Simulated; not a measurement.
# FH4NOSn: a spread of methods and bases, part 2 of 2

Gaussian basis; the settings change from run to run.

## Step 7: CAM-B3LYP/def2-SVPD

File in.yaml:

```yaml
crystal:
  periodic: [false, false, false]
  atoms:
    - {symbol: N, position_ang: [-0.667236, 1.410874, 0.046466]}
    - {symbol: Sn, position_ang: [0.303887, -0.292733, 0.396712]}
    - {symbol: O, position_ang: [1.329978, -0.630605, -1.220954]}
    - {symbol: F, position_ang: [-0.878381, -1.817201, 0.462193]}
    - {symbol: H, position_ang: [-1.316262, 1.697403, 0.766445]}
    - {symbol: H, position_ang: [-1.137182, 1.435158, -0.848771]}
    - {symbol: H, position_ang: [1.187829, -0.311908, 1.841854]}
    - {symbol: H, position_ang: [1.269368, -1.548188, -1.499845]}
basis:
  gaussian: {orbitals: def2-SVPD}
hamiltonian: {xc: {name: CAM-B3LYP}}
```

The run is started by

```bash
$ dft run in.yaml --threads 2 --pin off --events-out ev --progress --plain --max-ram 4352MiB
```

The log of the run:

```text
Functional definition: CAM-B3LYP
  name "CAM-B3LYP"
  cite "Yanai, Tew & Handy, Chem. Phys. Lett. 393, 51 (2004) doi:10.1016/j.cplett.2004.06.011"
  cite "Iikura, Tsuneda, Yanai & Hirao, J. Chem. Phys. 115, 3540 (2001) doi:10.1063/1.1383587"
  cite "Becke, Phys. Rev. A 38, 3098 (1988) doi:10.1103/PhysRevA.38.3098"
  cite "Lee, Yang & Parr, Phys. Rev. B 37, 785 (1988) doi:10.1103/PhysRevB.37.785"
  cite "Vosko, Wilk & Nusair, Can. J. Phys. 58, 1200 (1980) doi:10.1139/p80-159"
  parameter alpha = 0.19
  parameter beta = 0.46
  parameter omega = 0.33/bohr
  parameter ac = 0.81
  # Exact exchange under (alpha + beta erf(omega r))/r, Becke's under what is left of 1/r.
  exchange = (1 - alpha - beta)*b88_x + beta*b88_x_sr(omega) + alpha*exact_x + beta*exact_x_lr(omega)
  correlation = (1 - ac)*vwn5_c + ac*lyp_c
1203 factors; their error is unknown
460 factors; integrals over basis functions are off by at most 2.3e-5 eV
mean field evaluation 1: about -12134.1386 eV, gradient 7.7e1 eV
mean field evaluation 2: about -12121.9848 eV, gradient 1.1e2 eV
mean field evaluation 4: about -12144.8756 eV, gradient 5.7e0 eV
mean field evaluation 8: about -12144.9350 eV, gradient 6.7e-2 eV
mean field evaluation 16: about -12145.0017 eV, gradient 1.8e-5 eV
mean field -12145.00173654 eV, -446.3205816398 hartree, gradient 1.8e-5 eV, S^2 0.000000; 0 other end points of the search recorded, 0 dependent functions left out
reference -12145.00187167 eV, -446.3205866060 hartree; 25, 25 occupied and 105, 105 virtual orbitals, 1203 factors
Total energy: -12145.00187167 eV, -446.3205866060 hartree
```

Run time: 2.4 s. Hardware: 2 threads of Arm Neoverse V2, shared host.

## Step 8: wB97X/x2c-TZVPPall

Options: the search for lower states set to light.

Edit in.yaml of step 7 so:

```diff
@@ -12,3 +12,4 @@
 basis:
-  gaussian: {orbitals: def2-SVPD}
-hamiltonian: {xc: {name: CAM-B3LYP}}
+  gaussian: {orbitals: x2c-TZVPPall}
+hamiltonian: {xc: {name: wB97X}}
+scf: {lower_state_search: light}
```

Launched as before.

The log of the run:

```text
Functional definition: wB97X
  name "wB97X"
  cite "Chai & Head-Gordon, J. Chem. Phys. 128, 084106 (2008) doi:10.1063/1.2834918"
  cite "Becke, J. Chem. Phys. 107, 8554 (1997) doi:10.1063/1.475007"
  parameter omega = 0.3/bohr
  parameter cx = 0.157706
  parameter cx1 = 0.726479
  parameter cx2 = 1.04760
  parameter cx3 = -5.70635
  parameter cx4 = 13.2794
  parameter css1 = -4.33879
  parameter css2 = 18.2308
  parameter css3 = -31.7430
  parameter css4 = 17.2901
  parameter cos1 = 2.37031
  parameter cos2 = -11.3995
  parameter cos3 = 6.58405
  parameter cos4 = -3.78132
  # The coefficients of nought are those of the uniform gas.
  exchange = spin_sum(e_x_unif_sr(omega)*poly(b97_u_x, 1 - cx, cx1, cx2, cx3, cx4)) + cx*exact_x_sr(omega)
      + exact_x_lr(omega)
  correlation = spin_sum(e_c_pw_same_spin*poly(b97_u_same, 1, css1, css2, css3, css4))
      + integral(e_c_pw_opposite_spin*poly(b97_u_opposite, 1, cos1, cos2, cos3, cos4))
1334 factors; their error is unknown
251 factors; integrals over basis functions are off by at most 5.4e-6 eV
mean field evaluation 1: about -174397.7430 eV, gradient 7.7e1 eV
mean field evaluation 2: about -174394.1832 eV, gradient 9.2e1 eV
mean field evaluation 4: about -174407.7211 eV, gradient 3.3e0 eV
mean field evaluation 8: about -174407.7415 eV, gradient 6.4e-2 eV
mean field evaluation 16: about -174408.0104 eV, gradient 1.0e-4 eV
mean field -174408.01040521 eV, -6409.3761643959 hartree, gradient 2.6e-5 eV, S^2 0.000000; 0 other end points of the search recorded, 0 dependent functions left out
reference -174408.01037600 eV, -6409.3761633227 hartree; 39, 39 occupied and 170, 170 virtual orbitals, 1334 factors
Total energy: -174408.01037600 eV, -6409.3761633227 hartree
Relativity: scalar
```

Wall time 10 s (2 threads of Arm Neoverse V2, shared host); peak memory 0.58 GiB.

## Step 9: PBE0/def2-TZVPP

This run has atoms shaken by 0.08 Å, a point charge of 0.50 e beside it, D3(BJ) dispersion, relativity set to scalar.

File in.yaml:

```yaml
crystal:
  periodic: [false, false, false]
  atoms:
    - {symbol: N, position_ang: [-0.781767, 1.451892, -0.022209]}
    - {symbol: Sn, position_ang: [0.227509, -0.336583, 0.404902]}
    - {symbol: O, position_ang: [1.209245, -0.699545, -1.275949]}
    - {symbol: F, position_ang: [-0.941857, -1.880524, 0.521231]}
    - {symbol: H, position_ang: [-1.156931, 1.695473, 0.887738]}
    - {symbol: H, position_ang: [-1.112291, 1.361595, -1.034133]}
    - {symbol: H, position_ang: [1.206838, -0.259891, 1.959243]}
    - {symbol: H, position_ang: [1.249376, -1.528276, -1.599919]}
basis:
  gaussian: {orbitals: def2-TZVPP, point_charges: [{charge: 0.50, position_ang: [5.795, 0.026, 0.471]}]}
hamiltonian: {xc: {name: PBE0}, dispersion: d3bj, pseudopotentials: {relativity: scalar}}
output: {forces: true}
```

Launched as before.

The log of the run:

```text
Functional definition: PBE0
  name "PBE0"
  cite "Adamo & Barone, J. Chem. Phys. 110, 6158 (1999) doi:10.1063/1.478522"
  cite "Perdew, Burke & Ernzerhof, Phys. Rev. Lett. 77, 3865 (1996) doi:10.1103/PhysRevLett.77.3865"
  parent pbe
  parameter a = 0.25
  parameter kappa = 0.804
  parameter beta = 0.06672455060314922
  exchange = (1 - a)*pbe_x(kappa = kappa, mu = beta*pi^2/3) + a*exact_x
  correlation = pbe_c(beta = beta)
1159 factors; their error is unknown
mean field evaluation 1: about -12138.3892 eV, gradient 8.9e1 eV
mean field evaluation 2: about -12095.8500 eV, gradient 1.6e2 eV
mean field evaluation 4: about -12151.5617 eV, gradient 1.5e1 eV
mean field evaluation 8: about -12151.8676 eV, gradient 1.8e-1 eV
mean field evaluation 16: about -12151.9591 eV, gradient 7.2e-4 eV
mean field -12151.95910645 eV, -446.5762602683 hartree, gradient 4.1e-5 eV, S^2 0.000000; 0 other end points of the search recorded, 0 dependent functions left out
the calculation of the forces begins
reference -12151.95914260 eV, -446.5762615969 hartree; 25, 25 occupied and 174, 174 virtual orbitals, 1159 factors
Total energy: -12152.07261783 eV, -446.5804317346 hartree
Relativity: scalar
Atom 0 at    -0.781767     1.451892    -0.022209 Å, force     2.379366    -2.591864    -1.048427 eV/Å
Atom 1 at     0.227509    -0.336583     0.404902 Å, force     0.027889     0.741267    -0.085086 eV/Å
Atom 2 at     1.209245    -0.699545    -1.275949 Å, force    -0.222155     4.597753     2.249338 eV/Å
Atom 3 at    -0.941857    -1.880524     0.521231 Å, force     0.315428     0.383179     0.057019 eV/Å
Atom 4 at    -1.156931     1.695473     0.887738 Å, force    -1.271490     0.538988    -1.242266 eV/Å
Atom 5 at    -1.112291     1.361595    -1.034133 Å, force    -0.470829     0.760496     2.813371 eV/Å
Atom 6 at     1.206838    -0.259891     1.959243 Å, force    -0.747342    -0.117262    -1.300760 eV/Å
Atom 7 at     1.249376    -1.528276    -1.599919 Å, force    -0.001715    -4.315281    -1.420547 eV/Å
Dipole moment:    -0.072177     0.196032     0.173750 e Å
```

Wall time 4.3 s (2 threads of Arm Neoverse V2, shared host); peak memory 0.43 GiB.

Largest force 5.123 eV/Å, dipole 1.31 D.

## Step 10: wB97X/def2-SVPD

File in.yaml:

```yaml
crystal:
  periodic: [false, false, false]
  atoms:
    - {symbol: N, position_ang: [-0.667236, 1.410874, 0.046466]}
    - {symbol: Sn, position_ang: [0.303887, -0.292733, 0.396712]}
    - {symbol: O, position_ang: [1.329978, -0.630605, -1.220954]}
    - {symbol: F, position_ang: [-0.878381, -1.817201, 0.462193]}
    - {symbol: H, position_ang: [-1.316262, 1.697403, 0.766445]}
    - {symbol: H, position_ang: [-1.137182, 1.435158, -0.848771]}
    - {symbol: H, position_ang: [1.187829, -0.311908, 1.841854]}
    - {symbol: H, position_ang: [1.269368, -1.548188, -1.499845]}
basis:
  gaussian: {orbitals: def2-SVPD}
hamiltonian: {xc: {name: wB97X}}
```

Launched as before.

The log of the run:

```text
Functional definition: wB97X
  name "wB97X"
  cite "Chai & Head-Gordon, J. Chem. Phys. 128, 084106 (2008) doi:10.1063/1.2834918"
  cite "Becke, J. Chem. Phys. 107, 8554 (1997) doi:10.1063/1.475007"
  parameter omega = 0.3/bohr
  parameter cx = 0.157706
  parameter cx1 = 0.726479
  parameter cx2 = 1.04760
  parameter cx3 = -5.70635
  parameter cx4 = 13.2794
  parameter css1 = -4.33879
  parameter css2 = 18.2308
  parameter css3 = -31.7430
  parameter css4 = 17.2901
  parameter cos1 = 2.37031
  parameter cos2 = -11.3995
  parameter cos3 = 6.58405
  parameter cos4 = -3.78132
  # The coefficients of nought are those of the uniform gas.
  exchange = spin_sum(e_x_unif_sr(omega)*poly(b97_u_x, 1 - cx, cx1, cx2, cx3, cx4)) + cx*exact_x_sr(omega)
      + exact_x_lr(omega)
  correlation = spin_sum(e_c_pw_same_spin*poly(b97_u_same, 1, css1, css2, css3, css4))
      + integral(e_c_pw_opposite_spin*poly(b97_u_opposite, 1, cos1, cos2, cos3, cos4))
1183 factors; their error is unknown
453 factors; integrals over basis functions are off by at most 1.6e-5 eV
mean field evaluation 1: about -12137.7406 eV, gradient 7.1e1 eV
mean field evaluation 2: about -12134.4297 eV, gradient 8.5e1 eV
mean field evaluation 4: about -12146.9878 eV, gradient 3.2e0 eV
mean field evaluation 8: about -12147.0023 eV, gradient 1.5e-1 eV
mean field evaluation 16: about -12147.0513 eV, gradient 1.5e-4 eV
mean field -12147.05131247 eV, -446.3959021661 hartree, gradient 3.3e-5 eV, S^2 0.000000; 0 other end points of the search recorded, 0 dependent functions left out
reference -12147.05127135 eV, -446.3959006550 hartree; 25, 25 occupied and 105, 105 virtual orbitals, 1183 factors
Total energy: -12147.05127135 eV, -446.3959006550 hartree
```

Run time: 5.5 s. Hardware: 2 threads of Arm Neoverse V2, shared host.

## Step 11: The runs in one table

```tsv
level	charge	multiplicity	geometry	functions	energy (eV)	time
wB97X/def2-TZVPD	0	1	relaxed	209	-12154.736	11 s
r2SCAN50/def2-mTZVPP	0	1	relaxed	128	-12150.455	3.4 s
BHLYP/def2-SVPD	0	1	relaxed	130	-12142.531	3.2 s
r2SCAN0/def2-SVP	0	1	shaken	88	-12143.226	3 s
PBE/def2-SVPD	0	1	relaxed	130	-12140.695	2 s
CAM-B3LYP/def2-SVPD	0	1	relaxed	130	-12145.002	2.4 s
wB97X/x2c-TZVPPall	0	1	relaxed	209	-174408.010	10 s
PBE0/def2-TZVPP	0	1	shaken, point charge	199	-12152.073	4.3 s
wB97X/def2-SVPD	0	1	relaxed	130	-12147.051	5.5 s
```

## Step 12: What came out

The summary covers parts 1 to 2.

| quantity | value |
| --- | --- |
| runs | 9 |
| quickest | PBE/def2-SVPD, 2 s |
| slowest | wB97X/def2-TZVPD, 11 s |
| spread of total energies, same state and geometry | 162267.3 eV |
| dipole, same state and geometry | 1.37 to 1.51 D |

In words: wB97X/def2-TZVPD took 5 times as long as PBE/def2-SVPD. The jobs differ in tasks and options as well as level. Total energies at one charge and spin differ by 162267 eV between levels, so only differences within one level mean anything. Some of these runs are scalar-relativistic and others not, which shifts the totals of all-electron atoms past neon by eV; core potentials, where a basis has them, take the core out of the total altogether. At the PBE0-D4/def2-TZVP geometry and in the same state, runs without warnings or point charges leave forces up to 1.40 eV/Å (PBE/def2-SVPD), against 4.8 eV/Å where the atoms were moved. At that geometry and state the dipole changes by 11 % between the lowest and highest value.
